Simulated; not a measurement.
# GdNiSi2 (Cmcm): La in place of Si

What happens around La in place of Si in GdNiSi2 (Cmcm)? The defect sits in a supercell of 16 host atoms, whose cell is held.

All numbers below are computed with an electronic-structure code (DFT PBE, scalar-relativistic, plane waves, PAW).

2 further runs of the same task are left out: 1 that didn't finish, 1 set aside as unsound or not needed.

## Step 1: Starting point

The cell holds 16 atoms (Gd4LaNi4Si7): a = 5.694 Å, b = 5.694 Å, c = 8.449 Å, α = 80.19°, β = 80.19°, γ = 89.34°.

As a file:

```
CELL_PARAMETERS angstrom
4.04929 0.00000 4.00266
4.04929 0.00000 -4.00266
2.02465 8.20286 0.00000
ATOMIC_POSITIONS crystal
Gd 0.82203 0.07203 0.21189
Gd 0.32203 0.57203 0.21189
Gd 0.17797 0.92797 0.78811
Gd 0.67797 0.42797 0.78811
Ni 0.70856 0.96848 0.64484
Ni 0.21454 0.46454 0.64185
Ni 0.28546 0.03546 0.35815
Ni 0.78546 0.53546 0.35815
La 0.64660 0.89977 0.91475
Si 0.14516 0.39516 0.91938
Si 0.35436 0.11120 0.07101
Si 0.85628 0.59644 0.07577
Si 0.49982 0.74982 0.50070
Si 0.99982 0.24982 0.50070
Si 0.50018 0.25018 0.49930
Si 0.00018 0.75018 0.49930
```

The host was relaxed before at PBE: a = 4.049 Å, b = 16.406 Å, c = 4.003 Å, α = 90.00°, β = 90.00°, γ = 90.00° (conventional cell), 16.619 Å³/atom.

Places, in fractions of the supercell: La in place of Si at (0.645, 0.895, 0.919). Its neighbours start displaced at random by about 0.05 Å.

## Step 2: The perfect crystal in the supercell of 16 atoms

Input file input.yaml:

```yaml
crystal:
  lattice:
    - [4.0492948143, 0.0, 4.0026554726]
    - [4.0492948143, 0.0, -4.0026554726]
    - [2.0246474071, 8.2028577816, 0.0]
  atoms:
    - { symbol: Gd, position: [0.8220264676, 0.0720264676, 0.2118941297], spin: 7.65 }
    - { symbol: Gd, position: [0.3220264676, 0.5720264676, 0.2118941297], spin: 7.65 }
    - { symbol: Gd, position: [0.1779735324, 0.9279735324, 0.7881058703], spin: 7.65 }
    - { symbol: Gd, position: [0.6779735324, 0.4279735324, 0.7881058703], spin: 7.65 }
    - { symbol: Ni, position: [0.7145363716, 0.9645363716, 0.6418545137] }
    - { symbol: Ni, position: [0.2145363716, 0.4645363716, 0.6418545137] }
    - { symbol: Ni, position: [0.2854636284, 0.0354636284, 0.3581454863] }
    - { symbol: Ni, position: [0.7854636284, 0.5354636284, 0.3581454863] }
    - { symbol: Si, position: [0.6451551751, 0.8951551751, 0.9193792996] }
    - { symbol: Si, position: [0.1451551751, 0.3951551751, 0.9193792996] }
    - { symbol: Si, position: [0.3548448249, 0.1048448249, 0.0806207004] }
    - { symbol: Si, position: [0.8548448249, 0.6048448249, 0.0806207004] }
    - { symbol: Si, position: [0.4998246961, 0.7498246961, 0.5007012157] }
    - { symbol: Si, position: [0.9998246961, 0.2498246961, 0.5007012157] }
    - { symbol: Si, position: [0.5001753039, 0.2501753039, 0.4992987843] }
    - { symbol: Si, position: [0.0001753039, 0.7501753039, 0.4992987843] }
basis:
  ecutwfc: 420
  xc_grid: 2
kpoints:
  mp_grid: { grid: [4, 4, 3], shift: [0.5, 0.5, 0.0] }
hamiltonian:
  xc: pbe
scf:
  occupations: { method: gaussian, width: 0.05 }
  lower_state_search: "off"
output:
  forces: true
  stress: true
  eigenvalues: true
  populations: true
  hubbard: { sites: [{ species: Gd, l: f }] }
  write_density: true
  write_potential: true
  elf: true
  volumetric_format: npy
magnetization:
  spin_polarized: true
```

Run with:

```bash
$ dft run input.yaml --threads 8 --pin off --max-ram 14336MiB --backend cpu --events-out ev --progress --plain --runs-dir out
```

Log:

```text
Warning: RAYON_NUM_THREADS=8 ignored (pool sized by the plan → 8); use --threads N
Gd: projections on atomic orbitals take those of the free atom [Kr 4d10] 4f7 5s2 5p6 5d1 6s2, of charge +0.00 (hamiltonian.pseudopotentials.projection_atoms); the dataset's partial waves leave at most 2.5e-4 of an orbital's norm unspanned inside its sphere
Engine: dft, aarch64-unknown-linux-gnu
Pseudopotentials: kind: paw
Pseudopotential: Gd, paw, valence charge 18, recommended cutoff 420 eV (normal), Gd.paw
Pseudopotential: Ni, paw, valence charge 18, recommended cutoff 420 eV (normal), Ni.paw
Pseudopotential: Si, paw, valence charge 4, recommended cutoff 420 eV (normal), Si.paw
Functional definition: PBE
  parameter kappa = 0.804
  parameter beta = 0.06672455060314922
  exchange = pbe_x(kappa = kappa, mu = beta*pi^2/3)
  correlation = pbe_c(beta = beta)
Crystal: 16 atoms, lattice volume = 265.903 Å³
Basis set: ecut = 420 eV, 5229 PW (Γ), exchange–correlation on 80×80×120 points (8 copies of the dense FFT grid, shifted against one another)
Bands: 124, of which v1, the nominal top of the filled ones, is band 88 counted from 1 (87 counted from 0)
Symmetry: 8 space group operations
Space group: Cmcm (ITA 63), of the structure as read, at distance tolerance 6.4e-5 Å
Magnetic group: BNS 63.457 (UNI 555), of the structure as read, at distance tolerance 6.4e-5 Å
k-points: 16 of 48
Non-local potential: Gd, projectors of the file, l = 0: 3, l = 1: 2, l = 2: 2, l = 3: 3
Non-local potential: Ni, projectors of the file, l = 0: 3, l = 1: 2, l = 2: 3, l = 3: 1
Non-local potential: Si, projectors of the file, l = 0: 2, l = 1: 2, l = 2: 2
PAW form: soft (Blöchl's): semilocal exchange-correlation on the pseudo side does not see the compensation charge
PAW one-centre angular grid: Gd, 590 points (default); XC on 64 Gauss nodes
PAW one-centre angular grid: Ni, 590 points (default); XC on 64 Gauss nodes
PAW one-centre angular grid: Si, 110 points (default); XC on 64 Gauss nodes
Initial density: superposition of atomic densities (chi_scale 0.1, normalization cell, long waves kept (reshape's long-wave potential 0.17 eV rms))
Starting moments: Σ|m| = 30.6 μB on 4 of 16 sites
Initial wavefunctions: pseudopotential atomic-orbital guess
Functional: x = pbe(κ = 0.804, μ = 0.2195149727645171), c = pbe(β = 0.06672455060314922)
SCF iter   1: F=—  HF=-65779.999243 eV  |F-HF|=—  |Δ(HF+E_count)|=         —  Δρ=1.91e-1 (↑1.62e-1 ↓1.91e-1)  dr2=4.24e1  dr2_m=6.64e1  M=28.863 μB ∫|m|=29.774 μB  β_m=1.00  ethr=3.10e-3  ⟨swp⟩=6.2  Hψ=15706  notcnv=0  defer=19
preconditioner: auto → Kerker (q_TF=auto, 2.547 Å⁻¹)  [metal: Δε(μ)=0.005 eV  Ē_g=8.608 eV  σ=0.050 eV  W_gap=0.05  n_scr=84 (ndim 8)  ℏωp=26.6 eV  f_vac=0.000  D(μ)=8.32/eV (n_scr^D=56)]
spin=Collinear: Kerker preconditioning applied to the charge; magnetization (m = ρ↑ − ρ↓) channel mixes plain (no charge-response kernel on spin).
SCF iter   2: F=—  HF=-65768.193589 eV  |F-HF|=—  |Δ(HF+E_count)|=    1.18e1  Δρ=5.14e-2 (↑4.87e-2 ↓5.14e-2)  dr2=1.97e1  dr2_m=6.30e-1  M=28.114 μB ∫|m|=28.849 μB  β_m=0.30  ethr=3.10e-3  ⟨swp⟩=3.7  Hψ=8670  notcnv=0  defer=527
SCF iter   3: F=—  HF=-65778.303657 eV  |F-HF|=—  |Δ(HF+E_count)|=    1.01e1  Δρ=1.73e-2 (↑1.17e-2 ↓1.73e-2)  dr2=4.52e0  dr2_m=1.87e-1  M=27.882 μB ∫|m|=28.603 μB  β_m=0.30  ethr=3.10e-3  ⟨swp⟩=3.0  Hψ=7409  notcnv=0  defer=534
SCF iter   4: F=—  HF=-65783.265737 eV  |F-HF|=—  |Δ(HF+E_count)|=    4.96e0  Δρ=1.49e-2 (↑7.00e-3 ↓1.49e-2)  dr2=1.16e0  dr2_m=2.04e-1  M=28.084 μB ∫|m|=28.797 μB  β_m=1.00  ethr=2.57e-3  ⟨swp⟩=3.2  Hψ=5984  notcnv=0  defer=541
SCF iter   5: F=—  HF=-65784.937149 eV  |F-HF|=—  |Δ(HF+E_count)|=    1.67e0  Δρ=3.35e-3 (↑3.35e-3 ↓2.60e-3)  dr2=1.18e-1  dr2_m=1.30e-3  M=28.021 μB ∫|m|=28.631 μB  β_m=0.30  ethr=6.59e-4  ⟨swp⟩=3.4  Hψ=6808  notcnv=0  defer=533
SCF iter   6: F=—  HF=-65786.318456 eV  |F-HF|=—  |Δ(HF+E_count)|=    1.38e0  Δρ=2.71e-3 (↑2.70e-3 ↓2.71e-3)  dr2=4.55e-2  dr2_m=2.62e-3  M=27.971 μB ∫|m|=28.563 μB  β_m=0.30  ethr=6.70e-5  ⟨swp⟩=2.7  Hψ=7386  notcnv=0  defer=526
SCF iter   7: F=—  HF=-65787.047358 eV  |F-HF|=—  |Δ(HF+E_count)|=   7.29e-1  Δρ=5.36e-3 (↑4.12e-3 ↓5.36e-3)  dr2=2.13e-1  dr2_m=3.34e-3  M=27.960 μB ∫|m|=28.557 μB  β_m=0.30  ethr=2.59e-5  ⟨swp⟩=2.5  Hψ=6861  notcnv=0  defer=526
SCF iter   8: F=—  HF=-65787.372570 eV  |F-HF|=—  |Δ(HF+E_count)|=   3.25e-1  Δρ=2.23e-3 (↑1.54e-3 ↓2.23e-3)  dr2=3.19e-2  dr2_m=1.33e-3  M=28.009 μB ∫|m|=28.592 μB  β_m=1.00  ethr=2.59e-5  ⟨swp⟩=2.1  Hψ=6255  notcnv=0  defer=526
SCF iter   9: F=—  HF=-65787.540243 eV  |F-HF|=—  |Δ(HF+E_count)|=   1.68e-1  Δρ=9.87e-4 (↑8.81e-4 ↓9.87e-4)  dr2=6.55e-3  dr2_m=1.16e-4  M=28.033 μB ∫|m|=28.596 μB  β_m=1.00  ethr=1.81e-5  ⟨swp⟩=2.0  Hψ=6319  notcnv=0  defer=526
SCF iter  10: F=—  HF=-65787.626113 eV  |F-HF|=—  |Δ(HF+E_count)|=   8.59e-2  Δρ=9.27e-4 (↑9.27e-4 ↓9.09e-4)  dr2=7.69e-3  dr2_m=1.44e-5  M=28.043 μB ∫|m|=28.601 μB  β_m=1.00  ethr=3.72e-6  ⟨swp⟩=2.0  Hψ=6276  notcnv=0  defer=526
SCF iter  11: F=—  HF=-65787.670222 eV  |F-HF|=—  |Δ(HF+E_count)|=   4.41e-2  Δρ=2.58e-4 (↑2.58e-4 ↓1.93e-4)  dr2=5.05e-4  dr2_m=1.07e-5  M=28.045 μB ∫|m|=28.604 μB  β_m=0.30  ethr=3.72e-6  ⟨swp⟩=2.0  Hψ=6210  notcnv=0  defer=526
Mixer restart at iter 11: flushing history
spin-set hold released at iteration 11 (site moments contracting): the magnetisation degrees of freedom join the quasi-Newton model from the next iteration; the mixer history was flushed
SCF iter  12: F=—  HF=-65787.692650 eV  |F-HF|=—  |Δ(HF+E_count)|=   2.24e-2  Δρ=1.84e-4 (↑1.83e-4 ↓1.84e-4)  dr2=2.40e-4  dr2_m=1.74e-5  M=28.047 μB ∫|m|=28.606 μB  β_m=0.65  ethr=2.87e-7  ⟨swp⟩=2.0  Hψ=5716  notcnv=0  defer=526
SCF iter  13: F=—  HF=-65787.716207 eV  |F-HF|=—  |Δ(HF+E_count)|=   2.36e-2  Δρ=1.05e-3 (↑1.02e-3 ↓1.05e-3)  dr2=8.99e-3  dr2_m=2.64e-5  M=28.064 μB ∫|m|=28.624 μB  β_m=0.46  ethr=1.36e-7  ⟨swp⟩=2.2  Hψ=6846  notcnv=0  defer=526
SCF iter  14: F=—  HF=-65787.715337 eV  |F-HF|=—  |Δ(HF+E_count)|=   8.69e-4  Δρ=1.97e-4 (↑1.32e-4 ↓1.97e-4)  dr2=2.08e-4  dr2_m=9.89e-6  M=28.056 μB ∫|m|=28.616 μB  β_m=0.57  ethr=1.36e-7  ⟨swp⟩=2.2  Hψ=6816  notcnv=0  defer=526
SCF iter  15: F=—  HF=-65787.715304 eV  |F-HF|=—  |Δ(HF+E_count)|=   3.35e-5  Δρ=7.09e-5 (↑7.09e-5 ↓4.49e-5)  dr2=1.65e-5  dr2_m=4.21e-6  M=28.055 μB ∫|m|=28.615 μB  β_m=0.62  ethr=1.18e-7  ⟨swp⟩=2.1  Hψ=5038  notcnv=0  defer=526
SCF iter  16: F=—  HF=-65787.715121 eV  |F-HF|=—  |Δ(HF+E_count)|=   1.83e-4  Δρ=5.58e-5 (↑4.26e-5 ↓5.58e-5)  dr2=2.04e-5  dr2_m=1.06e-6  M=28.056 μB ∫|m|=28.617 μB  β_m=0.56  ethr=9.38e-9  ⟨swp⟩=2.2  Hψ=5716  notcnv=0  defer=526
SCF iter  17: F=—  HF=-65787.715118 eV  |F-HF|=—  |Δ(HF+E_count)|=   3.09e-6  Δρ=3.00e-5 (↑1.70e-5 ↓3.00e-5)  dr2=3.73e-6  dr2_m=5.22e-7  M=28.055 μB ∫|m|=28.616 μB  β_m=0.78  ethr=9.38e-9  ⟨swp⟩=2.1  Hψ=5419  notcnv=0  defer=526
SCF iter  18: F=—  HF=-65787.715118 eV  |F-HF|=—  |Δ(HF+E_count)|=   6.46e-8  Δρ=1.12e-5 (↑4.14e-6 ↓1.12e-5)  dr2=4.49e-7  dr2_m=5.38e-8  M=28.055 μB ∫|m|=28.616 μB  β_m=0.87  ethr=2.12e-9  ⟨swp⟩=2.0  Hψ=5733  notcnv=0  defer=526
SCF iter  19: F=-65787.715118 eV  HF=-65787.715118 eV  |F-HF|=2.29e-8  |Δ(HF+E_count)|=   2.70e-8  Δρ=2.50e-6 (↑9.72e-7 ↓2.50e-6)  dr2=2.87e-8  dr2_m=2.45e-9  M=28.055 μB ∫|m|=28.616 μB  ethr=5.68e-11  ⟨swp⟩=15.6  Hψ=30706  notcnv=0
SCF 1 converged in 19 iterations: F = -65787.715118 eV  dr2 = 2.87e-8
SCF converged after 19 iterations
Magnetization: 28.0551 μB (102.0276 up, 73.9724 down)
Absolute magnetization: 28.6220 μB (∫|ρ↑−ρ↓|, with the PAW one-centre terms)
Spin contamination: 0.1725 ħ² per cell (⟨S²⟩ above its minimum at these occupations)
Per-site moments (μB) at R_I (Å): [(6.955852838473785, 1.255521884420693), (6.955852838473785, 1.255521884420693), (6.955852838473786, 1.255521884420693), (6.955852838473782, 1.2555218844206928), (0.01807354406814707, 0.9390547442127594), (0.01807354406814676, 0.9390547442127594), (0.018073544068146232, 0.9390547442127591), (0.018073544068146232, 0.9390547442127591), (-0.021464752619829913, 0.9390547442127594), (-0.021464752619829868, 0.9390547442127594), (-0.02146475261982993, 0.9390547442127591), (-0.021464752619829826, 0.9390547442127591), (-0.014835508096938317, 0.9561395638297976), (-0.014835508096938257, 0.9561395638297976), (-0.014835508096938243, 0.9561395638297975), (-0.014835508096938368, 0.9561395638297976)]
Free energy (F): -65787.715118 eV
Harris-Foulkes:  -65787.715118 eV  (|F-HF|=2.29e-8)
Internal energy: -65787.706671 eV  (E = F + TS)
E sigma→0 (E₀):  -65787.710894 eV
Entropy (-TS):   -0.008447 eV (-0.528 meV/atom)
Fermi energy:    13.540142 eV
--- Per-component energies (eV) ---
  E_band       = -1255.113942
  E_kinetic    = 3094.721103
  E_local      = -28444.333795  (includes V_loc(G=0)·N_el)
  E_nonlocal   = 3886.409037
  E_hartree    = 12291.465072
  E_xc         = -1731.640646
  E_vxc        = -1847.385891  (∫ρ·V_xc dr)
  E_paw        = -36412.585615  (= ΣΔE_a)
  E_vpaw       = -2527.490654  (= ΣTr[D̂ρ^β])
  E_aug_tail   = 0.002209  (compensation charges beyond the density's cutoff)
  E_ewald      = -18471.744035
  E_smearing   = -0.008447  (= −TS)
  E_closure    = -0.000000  (closes the sum)
  Σ components = -65787.715118   (vs F -65787.715118, Δ=0.00e0)
--- Forces (eV/Å), atoms counted from 1 ---
  atom   1  Gd    -0.00472127    -0.01455382     0.00000000
  atom   2  Gd    -0.00472127    -0.01455382     0.00000000
  atom   3  Gd     0.00472127     0.01455382     0.00000000
  atom   4  Gd     0.00472127     0.01455382     0.00000000
  atom   5  Ni     0.02316061    -0.02225351     0.00000000
  atom   6  Ni     0.02316061    -0.02225351     0.00000000
  atom   7  Ni    -0.02316061     0.02225351     0.00000000
  atom   8  Ni    -0.02316061     0.02225351     0.00000000
  atom   9  Si    -0.01517889     0.00855117    -0.00000000
  atom  10  Si    -0.01517889     0.00855117    -0.00000000
  atom  11  Si     0.01517889    -0.00855117     0.00000000
  atom  12  Si     0.01517889    -0.00855117     0.00000000
  atom  13  Si    -0.00187567     0.00822920     0.00000000
  atom  14  Si    -0.00187567     0.00822920     0.00000000
  atom  15  Si     0.00187567    -0.00822920     0.00000000
  atom  16  Si     0.00187567    -0.00822920     0.00000000
  max |Σ_I F_I| component: 3.47e-18 eV/Å
--- Stress (GPa, compression-positive) ---
        0.212735       0.111682       0.000000
        0.111682       0.057069       0.000000
        0.000000       0.000000      -0.185933
  P = ⅓ Tr σ = 0.0280 GPa (0.280 kbar)
--- Band table (eV; the first three rows and the last of 32) ---
  k-point 0 ↑: bands = ["-90.0063", "-90.0063", "-90.0063", "-90.0063", "-50.4148", "-50.4145", "-50.4145", "-50.4142", "-50.4041", "-50.4040", "-50.4040", "-50.4036", "-50.3996", "-50.3996", "-50.3996", "-50.3992", "-31.1054", "-31.0999", "-31.0937", "-31.0937", "-8.7093", "-8.6414", "-8.6414", "-8.6323", "-8.6323", "-8.5746", "-8.5665", "-8.5665", "-8.5571", "-8.5367", "-8.4698", "-8.4416", "2.2358", "3.5695", "5.1138", "5.1138", "5.4005", "5.4005", "6.5604", "7.4317", "7.8067", "7.8067", "8.9862", "9.0210", "9.1105", "9.2607", "9.2822", "9.2982", "9.3097", "9.3097", "9.3217", "9.3237", "9.3346", "9.3404", "9.3404", "9.3467", "9.3467", "9.3468", "9.3471", "9.3530", "9.3604", "9.3604", "9.3758", "9.3758", "9.3846", "9.3848", "9.3885", "9.3885", "9.4028", "9.4028", "9.4282", "9.4996", "9.6359", "9.8186", "9.8186", "10.0013", "10.5672", "10.6249", "10.6249", "10.7953", "10.8526", "10.8526", "10.8975", "10.9141", "11.1628", "11.1628", "11.1690", "11.2877", "11.2877", "11.4166", "11.4655", "11.6443", "11.6749", "11.6749", "11.8782", "11.8782", "11.9880", "12.0404", "12.0404", "12.6371", "12.6976", "13.1602", "13.5645", "14.3583", "14.9334", "15.2545", "15.3720", "15.7415", "15.8662", "15.8662", "16.0925", "16.3894", "16.6815", "16.8521", "17.2061", "17.2061", "17.8798", "17.8798", "17.9636", "18.0387", "18.0387", "18.0443", "18.1745", "18.5207"]
[... 3 lines left out ...]
--- Löwdin populations: 16 sites ---
  site symbol       q [e]    m [muB]
     0     Gd     17.8576     7.0872
     1     Gd     17.8576     7.0872
     2     Gd     17.8576     7.0872
     3     Gd     17.8576     7.0872
     4     Ni     17.4877     0.0161
     5     Ni     17.4877     0.0161
     6     Ni     17.4877     0.0161
     7     Ni     17.4877     0.0161
     8     Si      4.1536    -0.0508
     9     Si      4.1536    -0.0508
    10     Si      4.1536    -0.0508
    11     Si      4.1536    -0.0508
    12     Si      4.1953    -0.0325
    13     Si      4.1953    -0.0325
    14     Si      4.1953    -0.0325
    15     Si      4.1953    -0.0325
  spilling = 0.006950 (of n_electrons = 176.000000)
--- Occupation matrices: 4 shells (Löwdin-built; ε = 2.00e-2, provisional) ---
  Gd0 f_4F: site group C2v (mm2); on the run's cell Cs (m)
  Gd0 f_4F up     Tr n = 6.9903  λ = 0.998 0.998 0.998 0.999 0.999 0.999 0.999  [7× z3 0.14 A1(0.29)/A'(0.57)]
  Gd0 f_4F dn     Tr n = 0.1304  λ = 0.007 0.010 0.016 0.020 0.021 0.025 0.031  [7× z3 0.14 A1(0.29)/A'(0.57)]
  Gd1 f_4F: site group C2v (mm2); on the run's cell Cs (m)
  Gd1 f_4F up     Tr n = 6.9903  λ = 0.998 0.998 0.998 0.999 0.999 0.999 0.999  [7× z3 0.14 A1(0.29)/A'(0.57)]
  Gd1 f_4F dn     Tr n = 0.1304  λ = 0.007 0.010 0.016 0.020 0.021 0.025 0.031  [7× z3 0.14 A1(0.29)/A'(0.57)]
  Gd2 f_4F: site group C2v (mm2); on the run's cell Cs (m)
  Gd2 f_4F up     Tr n = 6.9903  λ = 0.998 0.998 0.998 0.999 0.999 0.999 0.999  [7× z3 0.14 A1(0.29)/A'(0.57)]
  Gd2 f_4F dn     Tr n = 0.1304  λ = 0.007 0.010 0.016 0.020 0.021 0.025 0.031  [7× z3 0.14 A1(0.29)/A'(0.57)]
  Gd3 f_4F: site group C2v (mm2); on the run's cell Cs (m)
  Gd3 f_4F up     Tr n = 6.9903  λ = 0.998 0.998 0.998 0.999 0.999 0.999 0.999  [7× z3 0.14 A1(0.29)/A'(0.57)]
  Gd3 f_4F dn     Tr n = 0.1304  λ = 0.007 0.010 0.016 0.020 0.021 0.025 0.031  [7× z3 0.14 A1(0.29)/A'(0.57)]
  Tr n, λ and their labels are of the run-group-symmetrised matrices; stabiliser: 8 of 16 elements of G0×{1,Θ} (closed), max defect 1.0e-15 at τ = 4.2e-3
```

Run time: 22 s. Hardware: 8 threads of Arm Neoverse V1, shared host; peak memory 2 GiB.

In short: volume 16.619 Å³/atom, pressure 0.03 GPa, a metal on this mesh, moments in the atoms' spheres Gd 6.96 μB.

## Step 3: Charge 0, atoms relaxed

input.yaml, as its differences from that of step 2:

```diff
@@ -10,3 +10,3 @@
     - { symbol: Gd, position: [0.6779735324, 0.4279735324, 0.7881058703], spin: 7.65 }
-    - { symbol: Ni, position: [0.7145363716, 0.9645363716, 0.6418545137] }
+    - { symbol: Ni, position: [0.7085617304, 0.9684826656, 0.6448364366] }
     - { symbol: Ni, position: [0.2145363716, 0.4645363716, 0.6418545137] }
@@ -14,6 +14,6 @@
     - { symbol: Ni, position: [0.7854636284, 0.5354636284, 0.3581454863] }
-    - { symbol: Si, position: [0.6451551751, 0.8951551751, 0.9193792996] }
+    - { symbol: La, position: [0.6465971282, 0.8997738359, 0.9147504099] }
     - { symbol: Si, position: [0.1451551751, 0.3951551751, 0.9193792996] }
-    - { symbol: Si, position: [0.3548448249, 0.1048448249, 0.0806207004] }
-    - { symbol: Si, position: [0.8548448249, 0.6048448249, 0.0806207004] }
+    - { symbol: Si, position: [0.3543559539, 0.1111978621, 0.0710080547] }
+    - { symbol: Si, position: [0.8562825846, 0.5964403863, 0.0757724667] }
     - { symbol: Si, position: [0.4998246961, 0.7498246961, 0.5007012157] }
@@ -34,3 +34,3 @@
   forces: true
-  stress: true
+  stress: false
   eigenvalues: true
@@ -44 +44,5 @@
   spin_polarized: true
+relax:
+  adjacent_minimum: "off"
+  f_tol: 0.03
+  max_steps: 40
```

Run with:

```bash
$ dft run input.yaml --threads 8 --pin off --max-ram 14336MiB --backend cpu --events-out ev --progress --plain --runs-dir out
```

Log, shortened:

```text
Warning: RAYON_NUM_THREADS=8 ignored (pool sized by the plan → 8); use --threads N
Gd: projections on atomic orbitals take those of the free atom [Kr 4d10] 4f7 5s2 5p6 5d1 6s2, of charge +0.00 (hamiltonian.pseudopotentials.projection_atoms); the dataset's partial waves leave at most 2.5e-4 of an orbital's norm unspanned inside its sphere
La: projections on atomic orbitals take those of the free atom [Kr 4d10] 4f0 5s2 5p6 5d1 6s2, of charge +0.00 (hamiltonian.pseudopotentials.projection_atoms); the dataset's partial waves leave at most 1.9e-5 of an orbital's norm unspanned inside its sphere
[...]
Pseudopotentials: kind: paw
Pseudopotential: Gd, paw, valence charge 18, recommended cutoff 420 eV (normal), Gd.paw
Pseudopotential: Ni, paw, valence charge 18, recommended cutoff 420 eV (normal), Ni.paw
Pseudopotential: La, paw, valence charge 11, recommended cutoff 420 eV (normal), La.paw
[...]
spin=Collinear: Kerker preconditioning applied to the charge; magnetization (m = ρ↑ − ρ↓) channel mixes plain (no charge-response kernel on spin).
[...]
spin-set hold released at iteration 5 (site moments contracting): the magnetisation degrees of freedom join the quasi-Newton model from the next iteration; the mixer history was flushed
[...]
relax step   1: F+E_penalty+E_count = -71396.08722073 eV  Δ(F+E_penalty+E_count) = +0.000e0 eV  max|allowed force component| = 3.416e0 eV/Å  Δτ_max = 0.0000 Å  (19 SCF iters, dr2 threshold 2.25e-5 eV, accepted)
[...]
Starting moments: Σ|m| = 30.6 μB on 4 of 16 sites; this step starts from the density that it was given
[...]
spin=Collinear: Kerker preconditioning applied to the charge; magnetization (m = ρ↑ − ρ↓) channel mixes plain (no charge-response kernel on spin).
[...]
SCF iter   7: F=—  HF=-71397.312469 eV  |F-HF|=—  |Δ(HF+E_count)|=   1.46e-3  Δρ=8.83e-4 (↑8.51e-4 ↓8.83e-4)  dr2=9.84e-3  dr2_m=1.34e-4  M=27.774 μB ∫|m|=28.472 μB  β_m=0.39  ethr=9.22e-6  ⟨swp⟩=2.0  Hψ=8814  notcnv=0  defer=861
```

(Part 1 of 2 ends here.)
